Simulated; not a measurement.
**SnO₂: a line through a two-coordinate scan**

One line of a two-coordinate grid on SnO₂ (R-3m, No. 166; 6 atoms in the cell): amplitude of mode 5 (172 cm⁻¹) is varied, at amplitude of mode 1 (44i cm⁻¹) = 0.000 Å.

Program: an electronic-structure code. Level of theory: DFT LDA+D3(BJ), scalar-relativistic, plane waves, PAW. These are calculated values, not measurements.

7 further runs of the same task are left out: 7 set aside as unsound or not needed. Runs told in other sessions of the task aren't counted.

## 1. The starting structure

The structure is trigonal, space group R-3m (No. 166). The conventional cell has a = 3.216 Å, b = 3.216 Å, c = 11.515 Å, α = 90.00°, β = 90.00°, γ = 120.00°. Sn (site symmetry -3m) has 6 O at 2.08 Å in its first shell of neighbours. Around O (site symmetry 3m) lie 3 Sn at 2.08 Å.

As a file:

```cif
data_structure
_symmetry_space_group_name_H-M 'R-3m:H'
_symmetry_Int_Tables_number 166
_cell_length_a 3.2159
_cell_length_b 3.2159
_cell_length_c 11.5154
_cell_angle_alpha 90.000
_cell_angle_beta 90.000
_cell_angle_gamma 120.000
_cell_volume 103.14
loop_
_atom_site_label
_atom_site_type_symbol
_atom_site_symmetry_multiplicity
_atom_site_Wyckoff_symbol
_atom_site_fract_x
_atom_site_fract_y
_atom_site_fract_z
_atom_site_occupancy
Sn1 Sn 3 b 0.66667 0.33333 0.83333 1
O1 O 6 c 0.33333 0.66667 0.91493 1
```

It goes back to an entry of the Materials Project, which need not be the stable form.

It is the result of an earlier relaxation at this level (volume 11.46 Å³/atom; gap on the mesh: 1.42 eV).

## 2. What is varied

The energy is mapped over two normal modes frozen in (zone-centre modes of the cell shown, which folds in the wave vector (0, 1/2, 1/2) of the primitive cell).

The axes are (1) amplitude of mode 1 (44i cm⁻¹), largest displacement: 11 values from −0.431 Å; (2) amplitude of mode 5 (172 cm⁻¹), largest displacement: 11 values from −0.181 Å.

Nothing else is relaxed (the cell and all other modes fixed). Energies count from the relaxed high-symmetry cell. Points are written as (first, second).

The modes come from a phonon run on the reference cell, made beforehand.

Displacement patterns for an amplitude of 1 (Å):

| atom | x1 | y1 | z1 | x2 | y2 | z2 |
| --- | --- | --- | --- | --- | --- | --- |
| Sn1 | 0.033 | 0.019 | 0.999 | -0.500 | 0.866 | 0.000 |
| Sn2 | -0.033 | -0.019 | -0.999 | 0.500 | -0.866 | 0.000 |
| O3 | 0.563 | 0.325 | -0.486 | 0.233 | -0.404 | 0.000 |
| O4 | -0.563 | -0.325 | 0.486 | -0.233 | 0.404 | 0.000 |
| O5 | 0.563 | 0.325 | -0.486 | 0.233 | -0.404 | 0.000 |
| O6 | -0.563 | -0.325 | 0.486 | -0.233 | 0.404 | 0.000 |

## 3. The run at (0.000 Å, −0.181 Å)

The input, input.yaml:

```yaml
crystal:
  lattice:
    - [-1.6079433576, 2.7850395911, 0.0]
    - [1.6079433576, 0.9283465304, 3.8384761035]
    - [3.2158867152, 1.8566930607, -3.8384761035]
  atoms:
    - { symbol: Sn, position: [-0.0562830771, 1.0, 0.5] }
    - { symbol: Sn, position: [0.5562830771, 0.5, 0.0] }
    - { symbol: O, position: [0.0262572939, 0.4965316348, 0.7517341826] }
    - { symbol: O, position: [0.4737427061, 0.9965316348, 0.2517341826] }
    - { symbol: O, position: [0.0262572939, 0.5034683652, 0.2482658174] }
    - { symbol: O, position: [0.4737427061, 0.0034683652, 0.7482658174] }
basis:
  ecutwfc: 520.0
kpoints:
  mp_grid: { grid: [8, 8, 6] }
hamiltonian:
  xc: lda
  pseudopotentials: { kind: paw, paw: { folder: soft_1 } }
  dispersion: d3bj
scf:
  occupations: { method: gaussian, width: 0.05 }
output:
  forces: true
  stress: true
  eigenvalues: true
```

On the command line:

```sh
$ dft run input.yaml --threads 2 --pin off --max-ram 4096MiB --backend cpu --events-out ev --progress --plain --runs-dir out
```

Output (excerpt; [...] marks lines left out):

```text
Warning: <dir> the record states the generating functional pbe (its physics header spells it `PBE`), which answers neither for hamiltonian.xc's functional nor for the lda family's — results may be inconsistent (PPs are generated against a specific XC)
[...]
Warning: the engine holds no damping parameters fitted to this dispersion correction and functional, so the run takes those fitted to pbe (hamiltonian.dispersion, under Limitations)
Warning: RAYON_NUM_THREADS=2 ignored (pool sized by the plan → 2); use --threads N
[...]
Pseudopotentials: kind: paw
Pseudopotential: Sn, paw, valence charge 14, recommended cutoff 420 eV (normal), <dir>
Pseudopotential: O, paw, valence charge 6, recommended cutoff 420 eV (normal), <dir>
Functional definition: SPW92
[...]
Crystal: 6 atoms, lattice volume = 68.758 Å³
Basis set: ecut = 520 eV, 1835 PW (Γ)
Bands: 32, of which v1, the nominal top of the filled ones, is band 26 counted from 1 (25 counted from 0)
Symmetry: 4 space group operations
Space group: P2/c (ITA 13), of the structure as read, at distance tolerance 4.1e-5 Å
k-points: 130 of 384
[...]
SCF iter   1: F=—  HF=-13981.056084 eV  |F-HF|=—  |Δ(HF+E_count)|=         —  Δρ=6.59e-2  dr2=2.39e0  ethr=3.10e-3  ⟨swp⟩=6.4  Hψ=19126  notcnv=0  defer=13
[...]
SCF iter   8: F=-13980.317192 eV  HF=-13980.317192 eV  |F-HF|=5.51e-10  |Δ(HF+E_count)|=   4.85e-9  Δρ=1.64e-6  dr2=1.38e-9  ethr=1.92e-10  ⟨swp⟩=10.3  Hψ=18807  notcnv=0
[...]
SCF converged after 8 iterations
Free energy (F): -13980.317192 eV
[...]
E sigma→0 (E₀):  -13980.317192 eV
Fermi energy:    10.619625 eV
[...]
--- Forces (eV/Å), atoms counted from 1 ---
  atom   1  Sn    -1.17222811     2.03035865    -0.00000000
  atom   2  Sn     1.17222811    -2.03035865     0.00000000
  atom   3  O     -0.13798112    -0.23210732     0.13018508
  atom   4  O     -0.27000139    -0.00344150     0.13018508
  atom   5  O      0.27000139     0.00344150    -0.13018508
  atom   6  O      0.13798112     0.23210732    -0.13018508
[...]
--- Stress (GPa, compression-positive) ---
        1.720064       0.734558      -1.629302
        0.734558       0.871869      -0.940678
       -1.629302      -0.940678       1.805179
  P = ⅓ Tr σ = 1.4657 GPa (14.657 kbar)
--- Band table (eV; the first three rows and the last of 130) ---
[...]
```

It took 20 s on 2 threads of Arm Neoverse N1, shared host; peak memory 0.52 GiB.

That is 0.447 eV from the zero.

## 4. The run at (0.000 Å, −0.145 Å)

The input, input.yaml:

```yaml
crystal:
  lattice:
    - [-1.6079433576, 2.7850395911, 0.0]
    - [1.6079433576, 0.9283465304, 3.8384761035]
    - [3.2158867152, 1.8566930607, -3.8384761035]
  atoms:
    - { symbol: Sn, position: [-0.0450264617, 1.0, 0.5] }
    - { symbol: Sn, position: [0.5450264617, 0.5, 0.0] }
    - { symbol: O, position: [0.0210058351, 0.4965316348, 0.7517341826] }
    - { symbol: O, position: [0.4789941649, 0.9965316348, 0.2517341826] }
    - { symbol: O, position: [0.0210058351, 0.5034683652, 0.2482658174] }
    - { symbol: O, position: [0.4789941649, 0.0034683652, 0.7482658174] }
basis:
  ecutwfc: 520.0
kpoints:
  mp_grid: { grid: [8, 8, 6] }
hamiltonian:
  xc: lda
  pseudopotentials: { kind: paw, paw: { folder: soft_1 } }
  dispersion: d3bj
scf:
  occupations: { method: gaussian, width: 0.05 }
output:
  forces: true
  stress: true
  eigenvalues: true
```

On the command line:

```sh
$ dft run input.yaml --threads 2 --pin off --max-ram 4096MiB --backend cpu --events-out ev --progress --plain --runs-dir out
```

Output (excerpt; [...] marks lines left out):

```text
Warning: <dir> the record states the generating functional pbe (its physics header spells it `PBE`), which answers neither for hamiltonian.xc's functional nor for the lda family's — results may be inconsistent (PPs are generated against a specific XC)
[...]
Warning: the engine holds no damping parameters fitted to this dispersion correction and functional, so the run takes those fitted to pbe (hamiltonian.dispersion, under Limitations)
Warning: RAYON_NUM_THREADS=2 ignored (pool sized by the plan → 2); use --threads N
[...]
[... 4 set-up lines as earlier in the session ...]
[...]
Crystal: 6 atoms, lattice volume = 68.758 Å³
Basis set: ecut = 520 eV, 1835 PW (Γ)
Bands: 32, of which v1, the nominal top of the filled ones, is band 26 counted from 1 (25 counted from 0)
[... 2 set-up lines as earlier in the session ...]
k-points: 130 of 384
[...]
SCF iter   1: F=—  HF=-13981.215575 eV  |F-HF|=—  |Δ(HF+E_count)|=         —  Δρ=6.59e-2  dr2=2.39e0  ethr=3.10e-3  ⟨swp⟩=6.4  Hψ=19150  notcnv=0  defer=13
[...]
SCF iter   8: F=-13980.478075 eV  HF=-13980.478075 eV  |F-HF|=4.40e-10  |Δ(HF+E_count)|=   4.61e-9  Δρ=1.50e-6  dr2=1.19e-9  ethr=1.92e-10  ⟨swp⟩=10.2  Hψ=18767  notcnv=0
[...]
SCF converged after 8 iterations
Free energy (F): -13980.478075 eV
[...]
E sigma→0 (E₀):  -13980.478075 eV
Fermi energy:    10.625910 eV
[...]
--- Forces (eV/Å), atoms counted from 1 ---
  atom   1  Sn    -0.93658172     1.62220712    -0.00000000
  atom   2  Sn     0.93658172    -1.62220712     0.00000000
  atom   3  O     -0.07688400    -0.17195050     0.08362395
  atom   4  O     -0.18735550     0.01939175     0.08362395
  atom   5  O      0.18735550    -0.01939175    -0.08362395
  atom   6  O      0.07688400     0.17195050    -0.08362395
[...]
--- Stress (GPa, compression-positive) ---
        1.105966       0.463410      -1.056218
        0.463410       0.570866      -0.609807
       -1.056217      -0.609807       1.156359
  P = ⅓ Tr σ = 0.9444 GPa (9.444 kbar)
--- Band table (eV; the first three rows and the last of 130) ---
[...]
```

Run time: 19 s. Hardware: 2 threads of Arm Neoverse N1, shared host; peak memory 0.52 GiB.

Energy on the map's scale: 0.286 eV.

## 5. Point (0.000 Å, −0.109 Å)

The input, input.yaml:

```yaml
crystal:
  lattice:
    - [-1.6079433576, 2.7850395911, 0.0]
    - [1.6079433576, 0.9283465304, 3.8384761035]
    - [3.2158867152, 1.8566930607, -3.8384761035]
  atoms:
    - { symbol: Sn, position: [-0.0337698463, 1.0, 0.5] }
    - { symbol: Sn, position: [0.5337698463, 0.5, 0.0] }
    - { symbol: O, position: [0.0157543764, 0.4965316348, 0.7517341826] }
    - { symbol: O, position: [0.4842456236, 0.9965316348, 0.2517341826] }
    - { symbol: O, position: [0.0157543764, 0.5034683652, 0.2482658174] }
    - { symbol: O, position: [0.4842456236, 0.0034683652, 0.7482658174] }
basis:
  ecutwfc: 520.0
kpoints:
  mp_grid: { grid: [8, 8, 6] }
hamiltonian:
  xc: lda
  pseudopotentials: { kind: paw, paw: { folder: soft_1 } }
  dispersion: d3bj
scf:
  occupations: { method: gaussian, width: 0.05 }
output:
  forces: true
  stress: true
  eigenvalues: true
```

On the command line:

```sh
$ dft run input.yaml --threads 2 --pin off --max-ram 4096MiB --backend cpu --events-out ev --progress --plain --runs-dir out
```

Output (excerpt; [...] marks lines left out):

```text
Warning: <dir> the record states the generating functional pbe (its physics header spells it `PBE`), which answers neither for hamiltonian.xc's functional nor for the lda family's — results may be inconsistent (PPs are generated against a specific XC)
[...]
Warning: the engine holds no damping parameters fitted to this dispersion correction and functional, so the run takes those fitted to pbe (hamiltonian.dispersion, under Limitations)
Warning: RAYON_NUM_THREADS=2 ignored (pool sized by the plan → 2); use --threads N
[...]
[... 4 set-up lines as earlier in the session ...]
[...]
Crystal: 6 atoms, lattice volume = 68.758 Å³
Basis set: ecut = 520 eV, 1835 PW (Γ)
Bands: 32, of which v1, the nominal top of the filled ones, is band 26 counted from 1 (25 counted from 0)
[... 2 set-up lines as earlier in the session ...]
k-points: 130 of 384
[...]
SCF iter   1: F=—  HF=-13981.339823 eV  |F-HF|=—  |Δ(HF+E_count)|=         —  Δρ=6.59e-2  dr2=2.39e0  ethr=3.10e-3  ⟨swp⟩=6.4  Hψ=19146  notcnv=0  defer=13
[...]
SCF iter   8: F=-13980.603311 eV  HF=-13980.603311 eV  |F-HF|=2.71e-10  |Δ(HF+E_count)|=   3.40e-9  Δρ=1.49e-6  dr2=1.16e-9  ethr=1.92e-10  ⟨swp⟩=10.2  Hψ=18629  notcnv=0
[...]
SCF converged after 8 iterations
Free energy (F): -13980.603311 eV
[...]
E sigma→0 (E₀):  -13980.603311 eV
Fermi energy:    10.630697 eV
[...]
--- Forces (eV/Å), atoms counted from 1 ---
  atom   1  Sn    -0.70161021     1.21522453    -0.00000000
  atom   2  Sn     0.70161021    -1.21522453     0.00000000
  atom   3  O     -0.03221937    -0.11744422     0.04834302
  atom   4  O     -0.11781936     0.03081932     0.04834302
  atom   5  O      0.11781936    -0.03081932    -0.04834302
  atom   6  O      0.03221937     0.11744422    -0.04834302
[...]
--- Stress (GPa, compression-positive) ---
        0.635627       0.257513      -0.600218
        0.257513       0.338276      -0.346536
       -0.600218      -0.346536       0.659267
  P = ⅓ Tr σ = 0.5444 GPa (5.444 kbar)
--- Band table (eV; the first three rows and the last of 130) ---
[...]
```

Wall time 20 s (2 threads of Arm Neoverse N1, shared host); peak memory 0.52 GiB.

That is 0.161 eV from the zero.

## 6. The run at (0.000 Å, −0.072 Å)

The input, input.yaml:

```yaml
crystal:
  lattice:
    - [-1.6079433576, 2.7850395911, 0.0]
    - [1.6079433576, 0.9283465304, 3.8384761035]
    - [3.2158867152, 1.8566930607, -3.8384761035]
  atoms:
    - { symbol: Sn, position: [-0.0225132308, 1.0, 0.5] }
    - { symbol: Sn, position: [0.5225132308, 0.5, 0.0] }
    - { symbol: O, position: [0.0105029176, 0.4965316348, 0.7517341826] }
    - { symbol: O, position: [0.4894970824, 0.9965316348, 0.2517341826] }
    - { symbol: O, position: [0.0105029176, 0.5034683652, 0.2482658174] }
    - { symbol: O, position: [0.4894970824, 0.0034683652, 0.7482658174] }
basis:
  ecutwfc: 520.0
kpoints:
  mp_grid: { grid: [8, 8, 6] }
hamiltonian:
  xc: lda
  pseudopotentials: { kind: paw, paw: { folder: soft_1 } }
  dispersion: d3bj
scf:
  occupations: { method: gaussian, width: 0.05 }
output:
  forces: true
  stress: true
  eigenvalues: true
```

On the command line:

```sh
$ dft run input.yaml --threads 2 --pin off --max-ram 4096MiB --backend cpu --events-out ev --progress --plain --runs-dir out
```

Output (excerpt; [...] marks lines left out):

```text
Warning: <dir> the record states the generating functional pbe (its physics header spells it `PBE`), which answers neither for hamiltonian.xc's functional nor for the lda family's — results may be inconsistent (PPs are generated against a specific XC)
[...]
Warning: the engine holds no damping parameters fitted to this dispersion correction and functional, so the run takes those fitted to pbe (hamiltonian.dispersion, under Limitations)
Warning: RAYON_NUM_THREADS=2 ignored (pool sized by the plan → 2); use --threads N
[...]
[... 4 set-up lines as earlier in the session ...]
[...]
Crystal: 6 atoms, lattice volume = 68.758 Å³
Basis set: ecut = 520 eV, 1835 PW (Γ)
Bands: 32, of which v1, the nominal top of the filled ones, is band 26 counted from 1 (25 counted from 0)
[... 2 set-up lines as earlier in the session ...]
k-points: 130 of 384
[...]
SCF iter   1: F=—  HF=-13981.428647 eV  |F-HF|=—  |Δ(HF+E_count)|=         —  Δρ=6.60e-2  dr2=2.39e0  ethr=3.10e-3  ⟨swp⟩=6.4  Hψ=19061  notcnv=0  defer=11
[...]
SCF iter   8: F=-13980.692806 eV  HF=-13980.692806 eV  |F-HF|=2.02e-10  |Δ(HF+E_count)|=   3.91e-9  Δρ=1.36e-6  dr2=9.93e-10  ethr=1.92e-10  ⟨swp⟩=10.1  Hψ=18498  notcnv=0
[...]
SCF converged after 8 iterations
Free energy (F): -13980.692806 eV
[...]
E sigma→0 (E₀):  -13980.692806 eV
Fermi energy:    10.634038 eV
[...]
--- Forces (eV/Å), atoms counted from 1 ---
  atom   1  Sn    -0.46730134     0.80938966    -0.00000000
  atom   2  Sn     0.46730134    -0.80938966     0.00000000
  atom   3  O     -0.00439770    -0.06990684     0.02366278
  atom   4  O     -0.06273995     0.03114490     0.02366278
  atom   5  O      0.06273995    -0.03114490    -0.02366278
  atom   6  O      0.00439770     0.06990684    -0.02366278
[...]
--- Stress (GPa, compression-positive) ---
        0.303785       0.113368      -0.268819
        0.113368       0.172879      -0.155203
       -0.268819      -0.155203       0.308410
  P = ⅓ Tr σ = 0.2617 GPa (2.617 kbar)
--- Band table (eV; the first three rows and the last of 130) ---
[...]
```

Wall time 20 s (2 threads of Arm Neoverse N1, shared host); peak memory 0.51 GiB.

Energy on the map's scale: 0.072 eV.

## 7. The run at (0.000 Å, −0.036 Å)

The input, input.yaml:

```yaml
crystal:
  lattice:
    - [-1.6079433576, 2.7850395911, 0.0]
    - [1.6079433576, 0.9283465304, 3.8384761035]
    - [3.2158867152, 1.8566930607, -3.8384761035]
  atoms:
    - { symbol: Sn, position: [-0.0112566154, 1.0, 0.5] }
    - { symbol: Sn, position: [0.5112566154, 0.5, 0.0] }
    - { symbol: O, position: [0.0052514588, 0.4965316348, 0.7517341826] }
    - { symbol: O, position: [0.4947485412, 0.9965316348, 0.2517341826] }
    - { symbol: O, position: [0.0052514588, 0.5034683652, 0.2482658174] }
    - { symbol: O, position: [0.4947485412, 0.0034683652, 0.7482658174] }
basis:
  ecutwfc: 520.0
kpoints:
  mp_grid: { grid: [8, 8, 6] }
hamiltonian:
  xc: lda
  pseudopotentials: { kind: paw, paw: { folder: soft_1 } }
  dispersion: d3bj
scf:
  occupations: { method: gaussian, width: 0.05 }
output:
  forces: true
  stress: true
  eigenvalues: true
```

On the command line:

```sh
$ dft run input.yaml --threads 2 --pin off --max-ram 4096MiB --backend cpu --events-out ev --progress --plain --runs-dir out
```

Output (excerpt; [...] marks lines left out):

```text
Warning: <dir> the record states the generating functional pbe (its physics header spells it `PBE`), which answers neither for hamiltonian.xc's functional nor for the lda family's — results may be inconsistent (PPs are generated against a specific XC)
[...]
Warning: the engine holds no damping parameters fitted to this dispersion correction and functional, so the run takes those fitted to pbe (hamiltonian.dispersion, under Limitations)
Warning: RAYON_NUM_THREADS=2 ignored (pool sized by the plan → 2); use --threads N
[...]
[... 4 set-up lines as earlier in the session ...]
[...]
Crystal: 6 atoms, lattice volume = 68.758 Å³
Basis set: ecut = 520 eV, 1835 PW (Γ)
Bands: 32, of which v1, the nominal top of the filled ones, is band 26 counted from 1 (25 counted from 0)
[... 2 set-up lines as earlier in the session ...]
k-points: 130 of 384
[...]
SCF iter   1: F=—  HF=-13981.481934 eV  |F-HF|=—  |Δ(HF+E_count)|=         —  Δρ=6.60e-2  dr2=2.39e0  ethr=3.10e-3  ⟨swp⟩=6.4  Hψ=18962  notcnv=0  defer=12
[...]
SCF iter   8: F=-13980.746514 eV  HF=-13980.746514 eV  |F-HF|=1.29e-10  |Δ(HF+E_count)|=   3.57e-9  Δρ=1.34e-6  dr2=9.76e-10  ethr=1.92e-10  ⟨swp⟩=10.2  Hψ=18349  notcnv=0
[...]
SCF converged after 8 iterations
Free energy (F): -13980.746514 eV
[...]
E sigma→0 (E₀):  -13980.746514 eV
Fermi energy:    10.635999 eV
[...]
--- Forces (eV/Å), atoms counted from 1 ---
  atom   1  Sn    -0.23350950     0.40445031    -0.00000000
  atom   2  Sn     0.23350950    -0.40445031     0.00000000
  atom   3  O      0.00634742    -0.03045381     0.00906659
  atom   4  O     -0.02320007     0.02072393     0.00906659
  atom   5  O      0.02320007    -0.02072393    -0.00906659
  atom   6  O     -0.00634742     0.03045381    -0.00906659
[...]
--- Stress (GPa, compression-positive) ---
        0.106361       0.028122      -0.067651
        0.028122       0.073889      -0.039058
       -0.067651      -0.039058       0.099614
  P = ⅓ Tr σ = 0.0933 GPa (0.933 kbar)
--- Band table (eV; the first three rows and the last of 130) ---
[...]
```

Run time: 20 s. Hardware: 2 threads of Arm Neoverse N1, shared host; peak memory 0.52 GiB.

On the map this point reads 0.018 eV.

## 8. The line in numbers

| amplitude of mode 5 (172 cm⁻¹), largest displacement (Å) | step | energy (eV) | slope (eV per Å) | pressure (GPa) | band gap on the k-mesh (eV) | largest force on an atom (eV/Å) |
| --- | --- | --- | --- | --- | --- | --- |
| −0.181 | 3 | 0.447 | −4.9 | 1.47 | 1.20 | 2.34 |
| −0.145 | 4 | 0.286 | −4.0 | 0.94 | 1.28 | 1.87 |
| −0.109 | 5 | 0.161 | −3.0 | 0.54 | 1.34 | 1.40 |
| −0.072 | 6 | 0.072 | −2.0 | 0.26 | 1.39 | 0.94 |
| −0.036 | 7 | 0.018 | −1.0 | 0.09 | 1.41 | 0.47 |
| 0.000 | – | 0.000 | 0.0 | 0.04 | 1.42 | 0.00 |
| 0.036 | – | 0.018 | 1.0 | 0.09 | 1.41 | 0.47 |
| 0.072 | – | 0.072 | 2.0 | 0.26 | 1.39 | 0.94 |
| 0.109 | – | 0.161 | 3.0 | 0.54 | 1.34 | 1.40 |
| 0.145 | – | 0.286 | 4.0 | 0.94 | 1.28 | 1.87 |
| 0.181 | – | 0.447 | 4.9 | 1.47 | 1.20 | 2.34 |

Energies count from the relaxed high-symmetry cell. Rows without a step come from runs not printed here or follow by symmetry. Slopes come from the forces (and the stress, where the cell changes), not from differences of energies.

What this shows: The lowest point computed on the line is at 0.000 Å, 0.000 eV from the zero. A fit to energies and slopes at the lowest point and its two neighbours puts the minimum at 0.0000 Å, with a curvature of about 27 eV per Å². The highest point computed, at −0.181 Å, lies 0.447 eV above the lowest. This is one cut through a surface in two coordinates; the map's lowest point lies off it. A rigid map gives upper bounds: relaxing the other coordinates can only lower a point. The reference is no minimum along the unstable mode, and wells on the map were not tested along the other modes.

These are semilocal Kohn-Sham gaps, which aren't the measured quantity. Such gaps usually fall short of the measured ones. Spin-orbit coupling is left out, though the cell holds Sn; it can move the gap.
